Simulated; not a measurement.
**TlBi2: elastic constants**

This session takes TlBi2 and sets out to relax to small forces and stress and get the elastic tensor.

Method: DFT PBE, scalar-relativistic, plane waves, PAW.

1 further run of the same task is left out (set aside as unsound or not needed).

**The experiment to reproduce.**

Bismuth forms honeycomb layers with thallium between them, and the Bi–Bi distances within and between layers are nearly equal, which the source takes as a sign of three-dimensional character [1]. Rietveld refinement of powder X-ray data gives $a = 5.68 \pm 0.02$ Å and $c = 3.37 \pm 0.01$ Å [1].

The polycrystals were made with excess Tl to offset losses, annealed at 210 °C and quenched [1]. They are metallic, with a resistivity of about 103.7 $\mu\Omega$ cm at 300 K, of which about 40 $\mu\Omega$ cm is residual [1]. Bulk superconductivity sets in at 6.2 K [1].

With superconductivity suppressed at 2 T, the specific heat below 4 K gives a Sommerfeld coefficient of 8.63 mJ/(mol K$^2$) and a Debye temperature of 104 K, against 83 K from resistivity [1]. The electron–phonon coupling, $\lambda = 1.38$, is derived from the transition temperature and specific-heat jump, with $\mu^* = 0.121$ adopted from earlier work [1]. Taken at face value, it puts the measured Sommerfeld coefficient at about 2.4 times the bare band value.

Sources

[1] "Superconductivity in TlBi$_2$ with a large Kadowaki-Woods ratio" (2022, arXiv:2204.04863)

Compared below:

From “Superconductivity in TlBi2 with a large Kadowaki-Woods ratio”, 2022, arxiv:2204.04863, for a ceramic of TlBi2: debye temperature 104 K; lattice constant a 5.68 ± 0.02 Å; lattice constant c 3.37 ± 0.01 Å.

The results are compared with them further down.

## Step 1: Starting point

The structure is hexagonal, space group P6/mmm (No. 191). Conventional cell: a = 5.765 Å, b = 5.765 Å, c = 3.395 Å, α = 90.00°, β = 90.00°, γ = 120.00°. Around Tl (site symmetry 6/mmm) lie 2 Tl at 3.40 Å and 12 Bi at 3.74 Å. Bi (site symmetry -6m2) has 5 Bi at 3.33 to 3.40 Å and 6 Tl at 3.74 Å as nearest neighbours.

Structure file:

```
Tl Bi
1.0
     5.76528    0.00000    0.00000
    -2.88264    4.99288    0.00000
     0.00000    0.00000    3.39547
Tl Bi
1 2
Direct
  0.00000 0.00000 0.00000
  0.66667 0.33333 0.50000
  0.33333 0.66667 0.50000
```

It goes back to an entry of the Materials Project.

This cell was relaxed beforehand with the same method: volume 32.58 Å³/atom, gap on the mesh none (metal).

## Step 2: A stricter relaxation, with the smearing for a metal

The response runs start from a cell at rest, found with their own mesh and filling of the bands.

File input.yaml:

```yaml
crystal:
  lattice:
    - [5.7652832155, 0.0, 0.0]
    - [-2.8826416078, 4.9928817247, 0.0]
    - [0.0, 0.0, 3.3954705472]
  atoms:
    - { symbol: Tl, position: [0.0, 0.0, 0.0] }
    - { symbol: Bi, position: [0.6666666667, 0.3333333333, 0.5] }
    - { symbol: Bi, position: [0.3333333333, 0.6666666667, 0.5] }
basis:
  ecutwfc: 420
kpoints:
  mp_grid: { grid: [9, 9, 12] }
hamiltonian:
  xc: pbe
scf:
  occupations: { method: fermi_dirac, width: 0.15 }
output:
  forces: true
  stress: true
  eigenvalues: true
relax:
  adjacent_minimum: "off"
  f_tol: 0.001
  max_steps: 60
  cell: { stress_tol: 0.01 }
```

Launch:

```sh
dft run input.yaml --threads 2 --pin off --max-ram 5120MiB --backend cpu --events-out ev --progress --plain --runs-dir out
```

Log, shortened:

```text
Warning: RAYON_NUM_THREADS=2 ignored (pool sized by the plan → 2); use --threads N
band count auto-derived: 27 (N_el = 43.0; filled up to band 22; 26 by the electrons, moments and atoms)
[...]
Pseudopotentials: kind: paw
Pseudopotential: Tl, paw, valence charge 13, recommended cutoff 420 eV (normal), Tl.paw
Pseudopotential: Bi, paw, valence charge 15, recommended cutoff 420 eV (normal), Bi.paw
Functional definition: PBE
[...]
Crystal: 3 atoms, lattice volume = 97.740 Å³
Basis set: ecut = 420 eV, 1907 PW (Γ), exchange–correlation on 80×80×48 points (8 copies of the dense FFT grid, shifted against one another)
Bands: 27, of which v1, the nominal top of the filled ones, is band 22 counted from 1 (21 counted from 0)
Symmetry: 24 space group operations
Space group: P6/mmm (ITA 191), of the structure as read, at distance tolerance 4.6e-5 Å
k-points: 84 of 972
[...]
SCF iter   1: F=—  HF=-36237.358790 eV  |F-HF|=—  |Δ(HF+E_count)|=         —  Δρ=1.03e-3  dr2=1.41e-3  ethr=1.77e-3  ⟨swp⟩=6.2  Hψ=10237  notcnv=0
[...]
relax step   1: F+E_penalty+E_count = -36237.35749697 eV  Δ(F+E_penalty+E_count) = +0.000e0 eV  max|allowed force component| = 2.035e-16 eV/Å  Δτ_max = 0.0000 Å  P = +0.083 GPa  Ω = 97.740 Å³  (6 SCF iters, dr2 threshold 1.00e-7 eV, accepted)
[...]
relax step   3: F+E_penalty+E_count = -36237.35755581 eV  Δ(F+E_penalty+E_count) = -4.758e-5 eV  max|allowed force component| = 6.785e-17 eV/Å  Δτ_max = 0.0000 Å  P = -0.004 GPa  Ω = 97.956 Å³  stress off target by 9.73e-3 GPa  SCF on the basis re-selected at this cell (its energy is not [...]
SCF converged after 6 iterations
Free energy (F): -36237.357556 eV
[...]
E sigma→0 (E₀):  -36237.301474 eV
Entropy (-TS):   -0.112164 eV (-37.388 meV/atom)
Fermi energy:    10.229394 eV
[...]
--- Forces (eV/Å), atoms counted from 1 ---
  atom   1  Tl     0.00000000     0.00000000     0.00000000
  atom   2  Bi    -0.00000000    -0.00000000     0.00000000
  atom   3  Bi     0.00000000     0.00000000     0.00000000
[...]
--- Stress (GPa, compression-positive) ---
       -0.009728       0.000000       0.000000
        0.000000      -0.009728       0.000000
        0.000000       0.000000       0.006336
  P = ⅓ Tr σ = -0.0044 GPa (-0.044 kbar)
--- Band table (eV; the first three rows and the last of 84) ---
[... band rows left out ...]
[...]
--- Relaxed structure (2 steps of the walk, 2 accepted, 1 SCFs on fresh bases) ---
  F+E_penalty+E_count = -36237.35755581 eV   max|allowed force component| = 6.785e-17 eV/Å   (the final SCF, on the basis selected at the relaxed cell)
  cell:  # Å, volume = 97.9556 Å³
    - [5.768518111321464, 2.8883658125740184e-11, 0.0]
    - [-2.884259055685746, 4.995683226580577, 0.0]
    - [0.0, 0.0, 3.399148839446565]
  atoms:
    - { symbol: Tl, position: [-5.336819400994435e-36, 4.500243331138474e-35, 0.0] }
    - { symbol: Bi, position: [0.6666666666666666, 0.3333333333333333, 0.5] }
    - { symbol: Bi, position: [0.3333333333333333, 0.6666666666666667, 0.5] }
```

Run time: 50 s. Hardware: 2 threads of AMD EPYC (Zen 3), shared host; peak memory 0.52 GiB.

The steps of the relaxation:

| step | energy from step 1 (eV/cell) | largest force component (eV/Å) | pressure (GPa) | volume (Å³) |
| --- | --- | --- | --- | --- |
| 1 | 0.0000 | 0.0000 | 0.08 | 97.74 |
| 2 | 0.0000 | 0.0000 | 0.00 | 97.96 |
| 3 | -0.0001 | 0.0000 | 0.00 | 97.96 |

Step 1 is the start. Step 3 repeats the geometry before it on a plane-wave basis chosen anew for that cell, so its energy need not be comparable with the rows above.

|  | before | after | change |
| --- | --- | --- | --- |
| a (Å) | 5.765 | 5.769 | +0.1 % |
| b (Å) | 5.765 | 5.769 | +0.1 % |
| c (Å) | 3.395 | 3.399 | +0.1 % |
| volume (Å³/atom) | 32.58 | 32.65 | +0.2 % |
| shortest distance (Å) | 3.329 | 3.330 | +0.1 % |
| space group (0.01 Å) | P6/mmm | P6/mmm | same |

Forces and stress were held to the start's 24 operations: a distortion of lower symmetry was not tested.

[end of part 1 of 2]
